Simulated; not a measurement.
# AlCu: one atom moved over a plane

The task, for AlCu: map the energy of atom 1 (Al) over a plane.

Computed with an electronic-structure code (DFT r2SCAN, scalar-relativistic, plane waves, PAW, unless a step's input says otherwise).

2 further runs of the same task are left out: 2 set aside as unsound or not needed. Runs told in other sessions of the task aren't counted.

### Step 1. Starting point

The structure is cubic, space group Pm-3m (No. 221). The conventional cell has a = 2.957 Å, b = 2.957 Å, c = 2.957 Å, α = 90.00°, β = 90.00°, γ = 90.00°. Al (site symmetry m-3m) is surrounded by 8 Cu at 2.56 Å. Cu (site symmetry m-3m) is surrounded by 8 Al at 2.56 Å.

As a file:

```cif
data_structure
_symmetry_space_group_name_H-M 'P 1'
_symmetry_Int_Tables_number 1
_cell_length_a 2.9568
_cell_length_b 2.9568
_cell_length_c 2.9568
_cell_angle_alpha 90.000
_cell_angle_beta 90.000
_cell_angle_gamma 90.000
_cell_volume 25.85
loop_
_atom_site_label
_atom_site_type_symbol
_atom_site_fract_x
_atom_site_fract_y
_atom_site_fract_z
_atom_site_occupancy
Al1 Al 0.00000 0.00000 0.00000 1
Cu1 Cu 0.50000 0.50000 0.50000 1
```

It goes back to an entry of the Materials Project, which need not be the stable form.

This cell was relaxed beforehand with the same method: volume 12.93 Å³/atom, gap on the mesh none (metal).

### Step 2. Zero of energy

The reference gives a free energy of -7171.9860 eV, pressure 0.02 GPa, largest force 0.000 eV/Å and gap on the mesh none (metal). It was computed beforehand with the settings of the runs below.

### Step 3. The scan: one atom moved over a plane

Atom 1 (Al) is moved by p along (1.000, 0.000, 0.000) and q along (0.000, 0.000, 1.000) (Å), all else fixed; its images in the other cells move with it. Points alike by symmetry are run once.

### Step 4. p = -0.300, q = -0.300

input.yaml

```yaml
crystal:
  lattice:
    - [2.9568445749, 0.0, 0.0]
    - [0.0, 2.9568445749, 0.0]
    - [0.0, 0.0, 2.9568445749]
  atoms:
    - { symbol: Al, position: [-0.1014595094, 0.0, -0.1014595094] }
    - { symbol: Cu, position: [0.5, 0.5, 0.5] }
basis:
  ecutwfc: 500
kpoints:
  mp_grid: { grid: [20, 20, 20] }
hamiltonian:
  xc: r2scan
scf:
  occupations: { method: gaussian, width: 0.15 }
output:
  forces: true
  stress: true
  eigenvalues: true
```

Launch:

```console
dft run input.yaml --threads 2 --pin off --max-ram 5120MiB --backend cpu --events-out ev --progress --plain --runs-dir out
```

Log:

```text
Warning: RAYON_NUM_THREADS=2 ignored (pool sized by the plan → 2); use --threads N
Engine: dft, aarch64-unknown-linux-gnu
Pseudopotentials: kind: paw
Pseudopotential: Al, paw, valence charge 3, recommended cutoff 500 eV (meta_gga), Al.paw
Pseudopotential: Cu, paw, valence charge 19, recommended cutoff 500 eV (meta_gga), Cu.paw
Functional definition: r2SCAN
  parameter k0 = 0.174
  parameter k1 = 0.065
  parameter a1 = 4.9479
  exchange = r2scan_x(k0 = k0, k1 = k1, a1 = a1)
  correlation = r2scan_c
Crystal: 2 atoms, lattice volume = 25.851 Å³
Basis set: ecut = 500 eV, 691 PW (Γ), exchange–correlation on 96×96×96 points (64 copies of the dense FFT grid, shifted against one another)
Bands: 15, of which v1, the nominal top of the filled ones, is band 11 counted from 1 (10 counted from 0)
Symmetry: 4 space group operations
Space group: Amm2 (ITA 38), of the structure as read, at distance tolerance 3.0e-5 Å
k-points: 1221 of 8000 (time reversal used)
Non-local potential: Al, projectors of the file, l = 0: 2, l = 1: 2, l = 2: 1
Non-local potential: Cu, projectors of the file, l = 0: 3, l = 1: 2, l = 2: 3, l = 3: 1
PAW form: soft (Blöchl's): semilocal exchange-correlation on the pseudo side does not see the compensation charge
PAW frozen core: Al, regenerated for the run's functional (the file was generated under x = pbe(κ = 0.804, μ = 0.2195149727645171), c = pbe(β = 0.06672455060314922))
PAW frozen core: Cu, regenerated for the run's functional (the file was generated under x = pbe(κ = 0.804, μ = 0.2195149727645171), c = pbe(β = 0.06672455060314922))
PAW one-centre angular grid: Al, 302 points (default); XC on 160 Gauss nodes
PAW one-centre angular grid: Cu, 590 points (default); XC on 160 Gauss nodes
Initial density: superposition of atomic densities (neutral atoms: chi_scale 0, normalization atom), corrected by the library's trained network
Initial wavefunctions: pseudopotential atomic-orbital guess
Functional: x = r2scan, c = r2scan; τ floored in thin density (d = 2e-4 eV/Å³)
SCF iter   1: F=—  HF=-7171.502207 eV  |F-HF|=—  |Δ(HF+E_count)|=         —  Δρ=2.66e-2  dr2=1.26e-1  dr2_τ=9.65e-3  ethr=1.77e-3  ⟨swp⟩=4.2  Hψ=82009  notcnv=0
preconditioner: auto → none  [metal: Δε(μ)=0.001 eV  Ē_g=10.934 eV  σ=0.150 eV  W_gap=0.00  n_scr=6 (ndim 8)  ℏωp=27.3 eV  f_vac=0.000  D(μ)=0.60/eV (n_scr^D=0)  sad-step TF]
SCF iter   2: F=—  HF=-7171.508121 eV  |F-HF|=—  |Δ(HF+E_count)|=   5.91e-3  Δρ=1.48e-2  dr2=2.60e-2  dr2_τ=7.49e-4  ethr=5.75e-4  ⟨swp⟩=2.0  Hψ=40144  notcnv=0  defer=66
SCF iter   3: F=—  HF=-7171.493725 eV  |F-HF|=—  |Δ(HF+E_count)|=   1.44e-2  Δρ=2.63e-3  dr2=2.27e-3  dr2_τ=1.31e-5  ethr=1.18e-4  ⟨swp⟩=2.3  Hψ=32568  notcnv=0  defer=66
SCF iter   4: F=—  HF=-7171.492884 eV  |F-HF|=—  |Δ(HF+E_count)|=   8.41e-4  Δρ=1.03e-3  dr2=1.76e-4  dr2_τ=1.36e-6  ethr=1.03e-5  ⟨swp⟩=2.0  Hψ=27617  notcnv=0  defer=66
SCF iter   5: F=—  HF=-7171.492917 eV  |F-HF|=—  |Δ(HF+E_count)|=   3.28e-5  Δρ=2.55e-4  dr2=1.41e-5  dr2_τ=2.34e-7  ethr=8.02e-7  ⟨swp⟩=2.2  Hψ=26403  notcnv=0  defer=66
SCF iter   6: F=—  HF=-7171.492912 eV  |F-HF|=—  |Δ(HF+E_count)|=   4.61e-6  Δρ=9.85e-5  dr2=2.89e-6  dr2_τ=2.69e-8  ethr=6.39e-8  ⟨swp⟩=2.0  Hψ=25174  notcnv=0  defer=66
SCF iter   7: F=—  HF=-7171.492912 eV  |F-HF|=—  |Δ(HF+E_count)|=   4.38e-7  Δρ=3.58e-5  dr2=2.27e-7  dr2_τ=5.48e-10  ethr=1.31e-8  ⟨swp⟩=2.3  Hψ=24746  notcnv=0  defer=66
SCF iter   8: F=-7171.492912 eV  HF=-7171.492912 eV  |F-HF|=6.92e-9  |Δ(HF+E_count)|=   5.52e-9  Δρ=7.78e-6  dr2=9.52e-9  dr2_τ=5.79e-11  ethr=4.55e-10  ⟨swp⟩=4.3  Hψ=60160  notcnv=0
SCF 1 converged in 8 iterations: F = -7171.492912 eV  dr2 = 9.52e-9
SCF converged after 8 iterations
Free energy (F): -7171.492912 eV
Harris-Foulkes:  -7171.492912 eV  (|F-HF|=6.92e-9)
Internal energy: -7171.485842 eV  (E = F + TS)
E sigma→0 (E₀):  -7171.489377 eV
Entropy (-TS):   -0.007070 eV (-3.535 meV/atom)
Fermi energy:    13.668076 eV
--- Per-component energies (eV) ---
  E_band       = -451.197160
  E_kinetic    = 325.906811
  E_local      = -5181.219520  (includes V_loc(G=0)·N_el)
  E_nonlocal   = 401.699281
  E_hartree    = 2320.142203
  E_xc         = -122.383861
  E_vxc        = -159.224379  (∫ρ·V_xc dr)
  E_paw        = -2148.566461  (= ΣΔE_a)
  E_vpaw       = -489.469832  (= ΣTr[D̂ρ^β])
  E_aug_tail   = 0.000146  (compensation charges beyond the density's cutoff)
  E_vtau       = 10.835270  (kinetic-family band-sum trace: ∫τ·v_τ [+ j·A + Jᵃ·Aᵃ] dr)
  E_ewald      = -2766.703224
  E_core_change = -0.361216  (= ΣΔE_core)
  E_smearing   = -0.007070  (= −TS)
  E_closure    = -0.000000  (closes the sum)
  Σ components = -7171.492912   (vs F -7171.492912, Δ=0.00e0)
--- Forces (eV/Å), atoms counted from 1 ---
  atom   1  Al     1.84948519     0.00000000     1.84948519
  atom   2  Cu    -1.84951421     0.00000000    -1.84951421
  max |Σ_I F_I| component: 2.90e-5 eV/Å
--- Stress (GPa, compression-positive) ---
        7.871014       0.000000      10.846527
        0.000000      14.231968       0.000000
       10.846527       0.000000       7.871014
  P = ⅓ Tr σ = 9.9913 GPa (99.913 kbar)
--- Band table (eV; the first three rows and the last of 1221) ---
  k-point 0: bands = ["-104.5744", "-60.4117", "-60.3996", "-60.3370", "1.2020", "8.0783", "8.1670", "9.1934", "9.3693", "9.3954", "17.8589", "17.8797", "18.1242", "20.3518", "20.3591"]
  k-point 1: bands = ["-104.5744", "-60.4116", "-60.3997", "-60.3371", "1.2477", "8.0834", "8.1710", "9.1871", "9.3573", "9.3898", "17.2672", "17.9342", "18.1276", "20.3715", "20.9272"]
  k-point 2: bands = ["-104.5744", "-60.4116", "-60.4001", "-60.3375", "1.3842", "8.0967", "8.1816", "9.1665", "9.3231", "9.3765", "16.0865", "18.0960", "18.2770", "20.4239", "21.8547"]
  k-point 1220: bands = ["-104.5729", "-60.4203", "-60.4081", "-60.3454", "7.5525", "7.6478", "7.6975", "9.7100", "9.7597", "13.6665", "13.8554", "14.3007", "15.8208", "16.0466", "16.5824"]
```

It took 54 s on 2 threads of Arm Neoverse V1, shared host; peak memory 0.96 GiB.

### Step 5. Point p = -0.300, q = 0.000

Edit input.yaml of step 4 so:

```diff
@@ -6,3 +6,3 @@
   atoms:
-    - { symbol: Al, position: [-0.1014595094, 0.0, -0.1014595094] }
+    - { symbol: Al, position: [-0.1014595094, 0.0, 0.0] }
     - { symbol: Cu, position: [0.5, 0.5, 0.5] }
```

Launch:

```console
dft run input.yaml --threads 2 --pin off --max-ram 5120MiB --backend cpu --events-out ev --progress --plain --runs-dir out
```

Log:

```text
[... 36 lines left out ...]
SCF 1 converged in 8 iterations: F = -7171.772011 eV  dr2 = 9.85e-9
SCF converged after 8 iterations
Free energy (F): -7171.772011 eV
Harris-Foulkes:  -7171.772011 eV  (|F-HF|=6.96e-9)
Internal energy: -7171.764678 eV  (E = F + TS)
E sigma→0 (E₀):  -7171.768344 eV
Entropy (-TS):   -0.007333 eV (-3.666 meV/atom)
Fermi energy:    13.703530 eV
--- Per-component energies (eV) ---
  E_band       = -449.188129
  E_kinetic    = 325.205660
  E_local      = -5170.175850  (includes V_loc(G=0)·N_el)
  E_nonlocal   = 401.192797
  E_hartree    = 2315.887620
  E_xc         = -122.179691
  E_vxc        = -158.890353  (∫ρ·V_xc dr)
  E_paw        = -2148.301158  (= ΣΔE_a)
  E_vpaw       = -489.061181  (= ΣTr[D̂ρ^β])
  E_aug_tail   = 0.000145  (compensation charges beyond the density's cutoff)
  E_vtau       = 10.774960  (kinetic-family band-sum trace: ∫τ·v_τ [+ j·A + Jᵃ·Aᵃ] dr)
  E_ewald      = -2773.032984
  E_core_change = -0.361216  (= ΣΔE_core)
  E_smearing   = -0.007333  (= −TS)
  E_closure    = 0.000000  (closes the sum)
  Σ components = -7171.772011   (vs F -7171.772011, Δ=0.00e0)
--- Forces (eV/Å), atoms counted from 1 ---
  atom   1  Al     1.41843770     0.00000000     0.00000000
  atom   2  Cu    -1.41846844    -0.00000000     0.00000000
  max |Σ_I F_I| component: 3.07e-5 eV/Å
--- Stress (GPa, compression-positive) ---
        1.838840      -0.000000       0.000000
       -0.000000       6.108160       0.000000
        0.000000       0.000000       6.108160
  P = ⅓ Tr σ = 4.6851 GPa (46.851 kbar)
--- Band table (eV; the first three rows and the last of 726) ---
  k-point 0: bands = ["-104.4757", "-60.2933", "-60.2933", "-60.2592", "1.2027", "8.2202", "8.2918", "9.4067", "9.4695", "9.4695", "17.8804", "17.8804", "17.9882", "20.2811", "20.3057"]
  k-point 1: bands = ["-104.4757", "-60.2936", "-60.2933", "-60.2592", "1.2487", "8.2233", "8.2982", "9.3924", "9.4570", "9.4714", "17.1937", "17.9364", "18.1127", "20.3172", "20.8243"]
  k-point 2: bands = ["-104.4756", "-60.2943", "-60.2932", "-60.2591", "1.3864", "8.2293", "8.3166", "9.3524", "9.4212", "9.4758", "16.0172", "18.1026", "18.2843", "20.3663", "21.7218"]
  k-point 725: bands = ["-104.4741", "-60.3019", "-60.3019", "-60.2675", "7.6572", "7.7504", "7.7504", "9.8322", "9.8670", "13.9586", "13.9586", "14.3871", "15.5819", "16.3617", "16.3617"]
```

Wall time 31 s (2 threads of Arm Neoverse V1, shared host); peak memory 0.71 GiB.

### Step 6. Point p = -0.300, q = -0.150

Edit input.yaml of step 5 so:

```diff
@@ -6,3 +6,3 @@
   atoms:
-    - { symbol: Al, position: [-0.1014595094, 0.0, 0.0] }
+    - { symbol: Al, position: [-0.1014595094, 0.0, -0.0507297547] }
     - { symbol: Cu, position: [0.5, 0.5, 0.5] }
```

Launch:

```console
dft run input.yaml --threads 2 --pin off --max-ram 5120MiB --backend cpu --events-out ev --progress --plain --runs-dir out
```

Log:

```text
Warning: RAYON_NUM_THREADS=2 ignored (pool sized by the plan → 2); use --threads N
[... 10 set-up lines as earlier in the session ...]
Crystal: 2 atoms, lattice volume = 25.851 Å³
Basis set: ecut = 500 eV, 691 PW (Γ), exchange–correlation on 96×96×96 points (64 copies of the dense FFT grid, shifted against one another)
Bands: 15, of which v1, the nominal top of the filled ones, is band 11 counted from 1 (10 counted from 0)
Symmetry: 2 space group operations
Space group: Pm (ITA 6), of the structure as read, at distance tolerance 3.0e-5 Å
k-points: 2222 of 8000 (time reversal used)
[... 10 set-up lines as earlier in the session ...]
SCF iter   1: F=—  HF=-7171.710806 eV  |F-HF|=—  |Δ(HF+E_count)|=         —  Δρ=2.59e-2  dr2=1.20e-1  dr2_τ=8.39e-3  ethr=1.77e-3  ⟨swp⟩=4.1  Hψ=148530  notcnv=0
preconditioner: auto → none  [metal: Δε(μ)=0.003 eV  Ē_g=10.861 eV  σ=0.150 eV  W_gap=0.01  n_scr=6 (ndim 8)  ℏωp=27.3 eV  f_vac=0.000  D(μ)=0.62/eV (n_scr^D=0)  sad-step TF]
SCF iter   2: F=—  HF=-7171.716707 eV  |F-HF|=—  |Δ(HF+E_count)|=   5.90e-3  Δρ=1.48e-2  dr2=2.63e-2  dr2_τ=6.97e-4  ethr=5.47e-4  ⟨swp⟩=2.0  Hψ=73006  notcnv=0  defer=102
SCF iter   3: F=—  HF=-7171.702764 eV  |F-HF|=—  |Δ(HF+E_count)|=   1.39e-2  Δρ=2.51e-3  dr2=2.14e-3  dr2_τ=1.26e-5  ethr=1.20e-4  ⟨swp⟩=2.1  Hψ=57318  notcnv=0  defer=102
SCF iter   4: F=—  HF=-7171.701962 eV  |F-HF|=—  |Δ(HF+E_count)|=   8.02e-4  Δρ=9.84e-4  dr2=1.68e-4  dr2_τ=1.26e-6  ethr=9.73e-6  ⟨swp⟩=2.0  Hψ=50003  notcnv=0  defer=102
SCF iter   5: F=—  HF=-7171.701992 eV  |F-HF|=—  |Δ(HF+E_count)|=   2.98e-5  Δρ=2.17e-4  dr2=1.12e-5  dr2_τ=2.22e-7  ethr=7.65e-7  ⟨swp⟩=2.2  Hψ=46741  notcnv=0  defer=102
SCF iter   6: F=—  HF=-7171.701985 eV  |F-HF|=—  |Δ(HF+E_count)|=   6.66e-6  Δρ=9.21e-5  dr2=2.70e-6  dr2_τ=2.92e-8  ethr=5.07e-8  ⟨swp⟩=2.1  Hψ=46161  notcnv=0  defer=102
SCF iter   7: F=—  HF=-7171.701985 eV  |F-HF|=—  |Δ(HF+E_count)|=   4.21e-7  Δρ=3.22e-5  dr2=1.88e-7  dr2_τ=5.23e-10  ethr=1.23e-8  ⟨swp⟩=2.2  Hψ=43235  notcnv=0  defer=102
SCF iter   8: F=-7171.701985 eV  HF=-7171.701985 eV  |F-HF|=6.99e-9  |Δ(HF+E_count)|=   1.82e-9  Δρ=7.89e-6  dr2=9.84e-9  dr2_τ=5.65e-11  ethr=4.55e-10  ⟨swp⟩=4.3  Hψ=109502  notcnv=0
SCF 1 converged in 8 iterations: F = -7171.701985 eV  dr2 = 9.84e-9
SCF converged after 8 iterations
Free energy (F): -7171.701985 eV
Harris-Foulkes:  -7171.701985 eV  (|F-HF|=6.99e-9)
Internal energy: -7171.694711 eV  (E = F + TS)
E sigma→0 (E₀):  -7171.698348 eV
Entropy (-TS):   -0.007274 eV (-3.637 meV/atom)
Fermi energy:    13.694884 eV
--- Per-component energies (eV) ---
  E_band       = -449.704850
  E_kinetic    = 325.385292
  E_local      = -5172.995678  (includes V_loc(G=0)·N_el)
  E_nonlocal   = 401.317713
  E_hartree    = 2316.971880
  E_xc         = -122.232481
  E_vxc        = -158.977152  (∫ρ·V_xc dr)
  E_paw        = -2148.365782  (= ΣΔE_a)
  E_vpaw       = -489.160034  (= ΣTr[D̂ρ^β])
  E_aug_tail   = 0.000146  (compensation charges beyond the density's cutoff)
  E_vtau       = 10.790635  (kinetic-family band-sum trace: ∫τ·v_τ [+ j·A + Jᵃ·Aᵃ] dr)
  E_ewald      = -2771.414586
  E_core_change = -0.361216  (= ΣΔE_core)
  E_smearing   = -0.007274  (= −TS)
  E_closure    = -0.000000  (closes the sum)
  Σ components = -7171.701985   (vs F -7171.701985, Δ=0.00e0)
--- Forces (eV/Å), atoms counted from 1 ---
  atom   1  Al     1.52645421     0.00000000     0.93285810
  atom   2  Cu    -1.52648274     0.00000000    -0.93287897
  max |Σ_I F_I| component: 2.85e-5 eV/Å
--- Stress (GPa, compression-positive) ---
        3.357977       0.000000       5.566628
        0.000000       8.156535       0.000000
        5.566628       0.000000       6.584126
  P = ⅓ Tr σ = 6.0329 GPa (60.329 kbar)
--- Band table (eV; the first three rows and the last of 2222) ---
  k-point 0: bands = ["-104.5011", "-60.3236", "-60.3205", "-60.2795", "1.2026", "8.1875", "8.2553", "9.3443", "9.4434", "9.4580", "17.8733", "17.8809", "18.0275", "20.3000", "20.3189"]
  k-point 1: bands = ["-104.5011", "-60.3236", "-60.3207", "-60.2796", "1.2485", "8.1911", "8.2612", "9.3344", "9.4310", "9.4557", "17.2146", "17.9365", "18.1169", "20.3308", "20.8516"]
  k-point 2: bands = ["-104.5010", "-60.3236", "-60.3212", "-60.2797", "1.3859", "8.1987", "8.2779", "9.3030", "9.3957", "9.4519", "16.0363", "18.1015", "18.2830", "20.3808", "21.7570"]
  k-point 2221: bands = ["-104.4996", "-60.3322", "-60.3290", "-60.2879", "7.6333", "7.7204", "7.7362", "9.8034", "9.8372", "13.8772", "13.9469", "14.3467", "15.6674", "16.2268", "16.4216"]
```

It took 94 s on 2 threads of Arm Neoverse V1, shared host; peak memory 1.5 GiB.

### Step 7. p = -0.150, q = 0.000

Edit input.yaml of step 6 so:

```diff
@@ -6,3 +6,3 @@
   atoms:
-    - { symbol: Al, position: [-0.1014595094, 0.0, -0.0507297547] }
+    - { symbol: Al, position: [-0.0507297547, 0.0, 0.0] }
     - { symbol: Cu, position: [0.5, 0.5, 0.5] }
```

Launch:

```console
dft run input.yaml --threads 2 --pin off --max-ram 5120MiB --backend cpu --events-out ev --progress --plain --runs-dir out
```

Log:

```text
[... 36 lines left out ...]
SCF 1 converged in 8 iterations: F = -7171.932319 eV  dr2 = 9.14e-9
SCF converged after 8 iterations
Free energy (F): -7171.932319 eV
Harris-Foulkes:  -7171.932319 eV  (|F-HF|=6.44e-9)
Internal energy: -7171.924903 eV  (E = F + TS)
E sigma→0 (E₀):  -7171.928611 eV
Entropy (-TS):   -0.007416 eV (-3.708 meV/atom)
Fermi energy:    13.731420 eV
--- Per-component energies (eV) ---
  E_band       = -447.822558
  E_kinetic    = 324.718377
  E_local      = -5162.706676  (includes V_loc(G=0)·N_el)
  E_nonlocal   = 400.997678
  E_hartree    = 2313.042414
  E_xc         = -122.021948
  E_vxc        = -158.624398  (∫ρ·V_xc dr)
  E_paw        = -2148.242084  (= ΣΔE_a)
  E_vpaw       = -489.009806  (= ΣTr[D̂ρ^β])
  E_aug_tail   = 0.000145  (compensation charges beyond the density's cutoff)
  E_vtau       = 10.726481  (kinetic-family band-sum trace: ∫τ·v_τ [+ j·A + Jᵃ·Aᵃ] dr)
  E_ewald      = -2777.351594
  E_core_change = -0.361216  (= ΣΔE_core)
  E_smearing   = -0.007416  (= −TS)
  E_closure    = -0.000000  (closes the sum)
  Σ components = -7171.932319   (vs F -7171.932319, Δ=0.00e0)
--- Forces (eV/Å), atoms counted from 1 ---
  atom   1  Al     0.71503317     0.00000000     0.00000000
  atom   2  Cu    -0.71505334    -0.00000000     0.00000000
  max |Σ_I F_I| component: 2.02e-5 eV/Å
--- Stress (GPa, compression-positive) ---
        0.502259      -0.000000       0.000000
       -0.000000       1.558636       0.000000
        0.000000       0.000000       1.558636
  P = ⅓ Tr σ = 1.2065 GPa (12.065 kbar)
--- Band table (eV; the first three rows and the last of 726) ---
  k-point 0: bands = ["-104.4092", "-60.2173", "-60.2173", "-60.2087", "1.2076", "8.3360", "8.3534", "9.5241", "9.5395", "9.5395", "17.8902", "17.8902", "17.9193", "20.2435", "20.2509"]
  k-point 1: bands = ["-104.4092", "-60.2175", "-60.2173", "-60.2087", "1.2535", "8.3388", "8.3597", "9.5102", "9.5264", "9.5414", "17.2268", "17.9459", "17.9955", "20.2651", "20.8207"]
  k-point 2: bands = ["-104.4092", "-60.2182", "-60.2172", "-60.2086", "1.3911", "8.3429", "8.3794", "9.4716", "9.4891", "9.5456", "16.0395", "18.1113", "18.1606", "20.3130", "21.7736"]
  k-point 725: bands = ["-104.4077", "-60.2257", "-60.2257", "-60.2171", "7.7613", "7.7848", "7.7848", "9.9208", "9.9297", "14.2082", "14.2082", "14.3248", "15.8587", "16.1381", "16.1381"]
```

Wall time 32 s (2 threads of Arm Neoverse V1, shared host); peak memory 0.71 GiB.

(Continued in part 2 of 2.)
